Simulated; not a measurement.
# Al₂H₄Se: a spread of methods and bases

How do the results and run time of Al₂H₄Se respond when the settings are drawn wide?

Method: the settings change from run to run; program: unnamed code, Gaussian basis.

### 1 The relaxed structure

The structure was relaxed beforehand with PBE0-D4 in a triple-zeta def2 set.

SMILES `[AlH2][AlH][SeH]`, 7 atoms, charge 0, spin multiplicity 1.

Atoms are counted from 1 here; the program's logs count them from 0.

Bond lengths: Al1–Al2 2.584 Å, Al1–H4 1.593 Å, Al1–H5 1.593 Å, Al2–Se3 2.331 Å, Al2–H6 1.591 Å, Se3–H7 1.469 Å. Angles: Al2–Al1–H4 121.5°, Al2–Al1–H5 121.4°, H4–Al1–H5 117.1°, Al1–Al2–Se3 117.0°, Al1–Al2–H6 127.9°, Se3–Al2–H6 115.1°, Al2–Se3–H7 93.6°.

### 2 HSE06/x2c-TZVPPall

Options: unrestricted orbitals, coordinates scaled by 1.05, the search for lower states set to full.

in.yaml reads:

```yaml
crystal:
  periodic: [false, false, false]
  atoms:
    - {symbol: Al, position_ang: [-1.656957, 0.566615, -0.945277]}
    - {symbol: Al, position_ang: [0.717599, 0.243165, 0.325790]}
    - {symbol: Se, position_ang: [1.344739, -2.040193, 0.944232]}
    - {symbol: H, position_ang: [-1.772400, 0.499873, -2.612298]}
    - {symbol: H, position_ang: [-3.070559, 0.843192, -0.095425]}
    - {symbol: H, position_ang: [1.823823, 1.420768, 0.749279]}
    - {symbol: H, position_ang: [2.678119, -1.604715, 1.585924]}
basis:
  gaussian: {orbitals: x2c-TZVPPall}
magnetization: {spin_polarized: true, initial_magnetization: 0}
hamiltonian: {xc: {name: HSE06}}
scf: {lower_state_search: full}
output: {forces: true}
```

Command:

```console
dft run in.yaml --threads 2 --pin off --events-out ev --progress --plain --max-ram 4352MiB
```

What it wrote:

```text
Functional definition: HSE06
  name "HSE06"
  cite "Heyd, Scuseria & Ernzerhof, J. Chem. Phys. 118, 8207 (2003) doi:10.1063/1.1564060"
  cite "Krukau, Vydrov, Izmaylov & Scuseria, J. Chem. Phys. 125, 224106 (2006) doi:10.1063/1.2404663"
  cite "Heyd & Scuseria, J. Chem. Phys. 120, 7274 (2004) doi:10.1063/1.1668634"
  cite "Ernzerhof & Perdew, J. Chem. Phys. 109, 3313 (1998) doi:10.1063/1.476928"
  cite "Perdew, Burke & Ernzerhof, Phys. Rev. Lett. 77, 3865 (1996) doi:10.1103/PhysRevLett.77.3865"
  parent pbe
  parameter a = 0.25
  parameter omega = 0.11/bohr
  # The whole range is PBE's own exchange, as in plane waves. The composition of these papers is wPBEh.
  exchange = pbe_x - a*pbe_x_sr(omega) + a*exact_x_sr(omega)
  correlation = pbe_c
1228 factors; their error is unknown
107 factors; integrals over basis functions are off by at most 1.2e-6 eV
mean field evaluation 1: about -79388.3191 eV, gradient 1.1e1 eV
mean field evaluation 2: about -79388.5391 eV, gradient 1.0e1 eV
mean field evaluation 4: about -79389.2827 eV, gradient 6.0e-1 eV
mean field evaluation 8: about -79389.6125 eV, gradient 2.2e-1 eV
mean field evaluation 16: about -79388.6464 eV, gradient 1.1e1 eV
mean field -79389.61259671 eV, -2917.5144507170 hartree, gradient 1.2e-5 eV, S^2 0.000000; 0 other end points of the search recorded, 0 dependent functions left out
the calculation of the forces begins
reference -79389.61264743 eV, -2917.5144525809 hartree; 32, 32 occupied and 156, 156 virtual orbitals, 1228 factors
Total energy: -79389.61264743 eV, -2917.5144525809 hartree
Relativity: scalar
Atom 0 at    -1.656957     0.566615    -0.945277 Å, force    -0.250648     0.029055    -0.132544 eV/Å
Atom 1 at     0.717599     0.243165     0.325790 Å, force     0.321459    -0.280080     0.204384 eV/Å
Atom 2 at     1.344739    -2.040193     0.944232 Å, force     0.877109     1.329738     0.290114 eV/Å
Atom 3 at    -1.772400     0.499873    -2.612298 Å, force     0.073528     0.035399     0.907579 eV/Å
Atom 4 at    -3.070559     0.843192    -0.095425 Å, force     0.775810    -0.150462    -0.454321 eV/Å
Atom 5 at     1.823823     1.420768     0.749279 Å, force    -0.602396    -0.633997    -0.231559 eV/Å
Atom 6 at     2.678119    -1.604715     1.585924 Å, force    -1.194862    -0.329654    -0.583653 eV/Å
Dipole moment:    -0.004599     0.204185    -0.028906 e Å
```

Wall time 10 s (2 threads of Arm Neoverse V1, shared host); peak memory 0.66 GiB.

Largest force 1.619 eV/Å, dipole 0.99 D, ⟨S²⟩ 0.000.

### 3 RPBE/6-31G

in.yaml reads:

```yaml
crystal:
  periodic: [false, false, false]
  atoms:
    - {symbol: Al, position_ang: [-1.578054, 0.539633, -0.900264]}
    - {symbol: Al, position_ang: [0.683428, 0.231585, 0.310276]}
    - {symbol: Se, position_ang: [1.280704, -1.943041, 0.899269]}
    - {symbol: H, position_ang: [-1.688000, 0.476069, -2.487903]}
    - {symbol: H, position_ang: [-2.924342, 0.803040, -0.090881]}
    - {symbol: H, position_ang: [1.736975, 1.353112, 0.713599]}
    - {symbol: H, position_ang: [2.550590, -1.528300, 1.510404]}
basis:
  gaussian: {orbitals: 6-31G}
hamiltonian: {xc: {name: RPBE}}
output: {forces: true}
```

Same command.

What it wrote:

```text
Functional definition: RPBE
  name "RPBE"
  cite "Hammer, Hansen & Nørskov, Phys. Rev. B 59, 7413 (1999) doi:10.1103/PhysRevB.59.7413"
  cite "Perdew, Burke & Ernzerhof, Phys. Rev. Lett. 77, 3865 (1996) doi:10.1103/PhysRevLett.77.3865"
  parameter kappa = 0.804
  parameter beta = 0.06672455060314922
  exchange = rpbe_x(kappa = kappa, mu = beta*pi^2/3)
  correlation = pbe_c(beta = beta)
655 factors; integrals over basis functions are off by at most 3.5e-4 eV
mean field evaluation 1: about -78591.1459 eV, gradient 1.7e1 eV
mean field evaluation 2: about -78590.3298 eV, gradient 2.3e1 eV
mean field evaluation 4: about -78592.4114 eV, gradient 1.0e0 eV
mean field evaluation 8: about -78592.4044 eV, gradient 1.3e-2 eV
mean field -78592.40443548 eV, -2888.2175911587 hartree, gradient 8.7e-5 eV, S^2 0.000000; 0 other end points of the search recorded, 0 dependent functions left out
the calculation of the forces begins
reference -78592.40448627 eV, -2888.2175930253 hartree; 32, 32 occupied and 31, 31 virtual orbitals, 655 factors
Total energy: -78592.40448627 eV, -2888.2175930253 hartree
Atom 0 at    -1.578054     0.539633    -0.900264 Å, force     0.366514    -0.036251     0.194136 eV/Å
Atom 1 at     0.683428     0.231585     0.310276 Å, force    -0.623680     0.576354    -0.397583 eV/Å
Atom 2 at     1.280704    -1.943041     0.899269 Å, force    -0.289247    -0.975306    -0.026120 eV/Å
Atom 3 at    -1.688000     0.476069    -2.487903 Å, force    -0.048983    -0.012801    -0.471348 eV/Å
Atom 4 at    -2.924342     0.803040    -0.090881 Å, force    -0.408195     0.081965     0.225456 eV/Å
Atom 5 at     1.736975     1.353112     0.713599 Å, force     0.329696     0.291419     0.133967 eV/Å
Atom 6 at     2.550590    -1.528300     1.510404 Å, force     0.673895     0.074621     0.341493 eV/Å
Dipole moment:     0.073409     0.233326     0.008298 e Å
```

It took 1.4 s on 2 threads of Arm Neoverse V1, shared host; peak memory 0.37 GiB.

Largest force 1.018 eV/Å, dipole 1.18 D.

### 4 wB97X-V/def2-SVP

Set apart from the defaults: charge +1, multiplicity 2, a grid of angular degree 23.

in.yaml, as its differences from that of step 3:

```diff
@@ -11,4 +11,6 @@
 basis:
-  gaussian: {orbitals: 6-31G}
-hamiltonian: {xc: {name: RPBE}}
+  gaussian: {orbitals: def2-SVP, final_grid: {core_spheres: 8, valence_spheres: 7, degree: 23}}
+total_charge: 1
+magnetization: {spin_polarized: true, initial_magnetization: 1}
+hamiltonian: {xc: {name: wB97X-V}}
 output: {forces: true}
```

The command is unchanged.

What it wrote:

```text
Functional definition: wB97X-V
  name "wB97X-V"
  cite "Mardirossian & Head-Gordon, Phys. Chem. Chem. Phys. 16, 9904 (2014) doi:10.1039/C3CP54374A"
  cite "Becke, J. Chem. Phys. 107, 8554 (1997) doi:10.1063/1.475007"
  cite "Vydrov & Van Voorhis, J. Chem. Phys. 133, 244103 (2010) doi:10.1063/1.3521275"
  parameter omega = 0.3/bohr
  parameter cx = 0.167
  parameter cx1 = 0.603
  parameter cx2 = 1.194
  parameter css0 = 0.556
  parameter css1 = -0.257
  parameter cos0 = 1.219
  parameter cos1 = -1.850
  parameter b = 6.0
  parameter c = 0.01
  exchange = spin_sum(e_x_unif_sr(omega)*poly(b97_u_x, 1 - cx, cx1, cx2)) + cx*exact_x_sr(omega) + exact_x_lr(omega)
  correlation = spin_sum(e_c_pw_same_spin*poly(b97_u_same, css0, css1))
      + integral(e_c_pw_opposite_spin*poly(b97_u_opposite, cos0, cos1)) + vv10(b, c)
833 factors; integrals over basis functions are off by at most 1.2e-3 eV
260 factors; integrals over basis functions are off by at most 1.2e-5 eV
mean field evaluation 1: about -78577.1115 eV, gradient 1.5e1 eV
mean field evaluation 2: about -78578.4796 eV, gradient 1.2e1 eV
mean field evaluation 4: about -78579.1783 eV, gradient 6.2e-1 eV
mean field evaluation 8: about -78579.2352 eV, gradient 9.2e-2 eV
mean field evaluation 16: about -78579.2359 eV, gradient 3.2e-3 eV
mean field evaluation 32: about -78579.2359 eV, gradient 3.3e-5 eV
mean field -78579.23588692 eV, -2887.7336559253 hartree, gradient 1.3e-6 eV, S^2 0.758280; 4 other end points of the search recorded, 0 dependent functions left out
the calculation of the forces begins
reference -78579.23588494 eV, -2887.7336558525 hartree; 32, 31 occupied and 56, 57 virtual orbitals, 833 factors
Total energy: -78579.23588494 eV, -2887.7336558525 hartree
Atom 0 at    -1.578054     0.539633    -0.900264 Å, force    -2.174895     0.272191    -1.155261 eV/Å
Atom 1 at     0.683428     0.231585     0.310276 Å, force     2.293073    -0.853210     1.298990 eV/Å
Atom 2 at     1.280704    -1.943041     0.899269 Å, force    -0.770650     0.004554    -0.406285 eV/Å
Atom 3 at    -1.688000     0.476069    -2.487903 Å, force     0.695920    -0.105244     0.148325 eV/Å
Atom 4 at    -2.924342     0.803040    -0.090881 Å, force     0.515700    -0.057753     0.496702 eV/Å
Atom 5 at     1.736975     1.353112     0.713599 Å, force    -0.532141     0.374057    -0.326441 eV/Å
Atom 6 at     2.550590    -1.528300     1.510404 Å, force    -0.027007     0.365406    -0.056031 eV/Å
Dipole moment:    -0.703341     1.120294    -0.509069 e Å
```

Wall time 18 s (2 threads of Arm Neoverse V1, shared host); peak memory 0.37 GiB.

Largest force 2.770 eV/Å, ⟨S²⟩ 0.758.

### 5 wB97X-V/x2c-TZVPPall

in.yaml, as its differences from that of step 4:

```diff
@@ -11,6 +11,3 @@
 basis:
-  gaussian: {orbitals: def2-SVP, final_grid: {core_spheres: 8, valence_spheres: 7, degree: 23}}
-total_charge: 1
-magnetization: {spin_polarized: true, initial_magnetization: 1}
+  gaussian: {orbitals: x2c-TZVPPall}
 hamiltonian: {xc: {name: wB97X-V}}
-output: {forces: true}
```

Same command.

What it wrote:

```text
Functional definition: wB97X-V
  name "wB97X-V"
  cite "Mardirossian & Head-Gordon, Phys. Chem. Chem. Phys. 16, 9904 (2014) doi:10.1039/C3CP54374A"
  cite "Becke, J. Chem. Phys. 107, 8554 (1997) doi:10.1063/1.475007"
  cite "Vydrov & Van Voorhis, J. Chem. Phys. 133, 244103 (2010) doi:10.1063/1.3521275"
  parameter omega = 0.3/bohr
  parameter cx = 0.167
  parameter cx1 = 0.603
  parameter cx2 = 1.194
  parameter css0 = 0.556
  parameter css1 = -0.257
  parameter cos0 = 1.219
  parameter cos1 = -1.850
  parameter b = 6.0
  parameter c = 0.01
  exchange = spin_sum(e_x_unif_sr(omega)*poly(b97_u_x, 1 - cx, cx1, cx2)) + cx*exact_x_sr(omega) + exact_x_lr(omega)
  correlation = spin_sum(e_c_pw_same_spin*poly(b97_u_same, css0, css1))
      + integral(e_c_pw_opposite_spin*poly(b97_u_opposite, cos0, cos1)) + vv10(b, c)
1213 factors; their error is unknown
271 factors; integrals over basis functions are off by at most 1.1e-5 eV
mean field evaluation 1: about -79395.4623 eV, gradient 1.4e1 eV
mean field evaluation 2: about -79396.2423 eV, gradient 5.6e0 eV
mean field evaluation 4: about -79396.3553 eV, gradient 8.8e-1 eV
mean field evaluation 8: about -79396.5679 eV, gradient 2.3e-1 eV
mean field evaluation 16: about -79396.5679 eV, gradient 1.7e-5 eV
mean field -79396.56790417 eV, -2917.7700535517 hartree, gradient 1.7e-5 eV, S^2 0.000000; 0 other end points of the search recorded, 0 dependent functions left out
reference -79396.56790176 eV, -2917.7700534629 hartree; 32, 32 occupied and 156, 156 virtual orbitals, 1213 factors
Total energy: -79396.56790176 eV, -2917.7700534629 hartree
Relativity: scalar
```

Wall time 11 s (2 threads of Arm Neoverse V1, shared host); peak memory 0.47 GiB.

### 6 wB97M-V/def2-SVP

Set apart from the defaults: multiplicity 3, a point charge of 2.00 e beside it, the search for lower states set to off.

in.yaml, as its differences from that of step 5:

```diff
@@ -11,3 +11,6 @@
 basis:
-  gaussian: {orbitals: x2c-TZVPPall}
-hamiltonian: {xc: {name: wB97X-V}}
+  gaussian: {orbitals: def2-SVP, point_charges: [{charge: 2.00, position_ang: [6.107, -0.132, -0.233]}]}
+magnetization: {spin_polarized: true, initial_magnetization: 2}
+hamiltonian: {xc: {name: wB97M-V}}
+scf: {lower_state_search: off}
+output: {forces: true}
```

The command is unchanged.

What it wrote:

```text
Functional definition: wB97M-V
  name "wB97M-V"
  cite "Mardirossian & Head-Gordon, J. Chem. Phys. 144, 214110 (2016) doi:10.1063/1.4952647"
  cite "Becke, J. Chem. Phys. 107, 8554 (1997) doi:10.1063/1.475007"
  cite "Vydrov & Van Voorhis, J. Chem. Phys. 133, 244103 (2010) doi:10.1063/1.3521275"
  # Of w^i u^j: cxij and so on, Table III.
  parameter omega = 0.3/bohr
  parameter cx = 0.15
  parameter cx01 = 1.007
  parameter cx10 = 0.259
  parameter css00 = 0.443
  parameter css04 = -1.437
  parameter css10 = -4.535
  parameter css20 = -3.390
  parameter css43 = 4.278
  parameter cos00 = 1.000
  parameter cos10 = 1.358
  parameter cos20 = 2.924
  parameter cos21 = -8.812
  parameter cos60 = -1.390
  parameter cos61 = 9.142
  parameter b = 6.0
  parameter c = 0.01
  gx(w, u) = 1 - cx + cx01*u + cx10*w
  gss(w, u) = css00 + css04*u^4 + css10*w + css20*w^2 + css43*w^4*u^3
  gos(w, u) = cos00 + cos10*w + (cos20 + cos21*u)*w^2 + (cos60 + cos61*u)*w^6
  exchange = spin_sum(e_x_unif_sr(omega)*gx(b97_w, b97_u_x)) + cx*exact_x_sr(omega) + exact_x_lr(omega)
  correlation = spin_sum(e_c_pw_mod_same_spin*gss(b97_w, b97_u_same))
      + integral(e_c_pw_mod_opposite_spin*gos(b97_w_opposite, b97_u_opposite)) + vv10(b, c)
these checks for a lower state are left out or cut short: stability, starts, cluster_reference, orbital_swaps, neighbouring_geometries, increment
833 factors; integrals over basis functions are off by at most 1.2e-3 eV
260 factors; integrals over basis functions are off by at most 1.2e-5 eV
mean field evaluation 1: about -78587.1059 eV, gradient 1.1e1 eV
mean field evaluation 2: about -78588.2008 eV, gradient 4.9e0 eV
mean field evaluation 4: about -78588.4453 eV, gradient 7.3e-1 eV
mean field evaluation 8: about -78588.5073 eV, gradient 1.4e-1 eV
mean field evaluation 16: about -78588.5086 eV, gradient 1.1e-2 eV
mean field evaluation 32: about -78588.5090 eV, gradient 5.6e-4 eV
mean field -78588.50901693 eV, -2888.0744371674 hartree, gradient 5.3e-6 eV, S^2 2.002835; 0 other end points of the search recorded, 0 dependent functions left out
the calculation of the forces begins
reference -78588.50906699 eV, -2888.0744390072 hartree; 33, 31 occupied and 55, 57 virtual orbitals, 833 factors
Total energy: -78588.50906699 eV, -2888.0744390072 hartree
Atom 0 at    -1.578054     0.539633    -0.900264 Å, force    -1.265827     0.197613    -0.616582 eV/Å
Atom 1 at     0.683428     0.231585     0.310276 Å, force     1.087453     0.298930     0.338947 eV/Å
Atom 2 at     1.280704    -1.943041     0.899269 Å, force    -0.165441    -0.877159    -0.066338 eV/Å
Atom 3 at    -1.688000     0.476069    -2.487903 Å, force     0.501560     0.110038     0.101022 eV/Å
Atom 4 at    -2.924342     0.803040    -0.090881 Å, force     0.336457    -0.228685     0.337485 eV/Å
Atom 5 at     1.736975     1.353112     0.713599 Å, force    -0.142112     0.206967    -0.295728 eV/Å
Atom 6 at     2.550590    -1.528300     1.510404 Å, force    -0.028868     0.310133     0.196031 eV/Å
Dipole moment:    -1.263720     0.318685    -0.290164 e Å
Checks for a lower state left out: stability, starts, cluster_reference, orbital_swaps, neighbouring_geometries, increment
```

Run time: 25 s. Hardware: 2 threads of Arm Neoverse V1, shared host; peak memory 0.37 GiB.

Largest force 1.422 eV/Å, dipole 6.41 D, ⟨S²⟩ 2.003.

(Continued in part 2 of 2.)
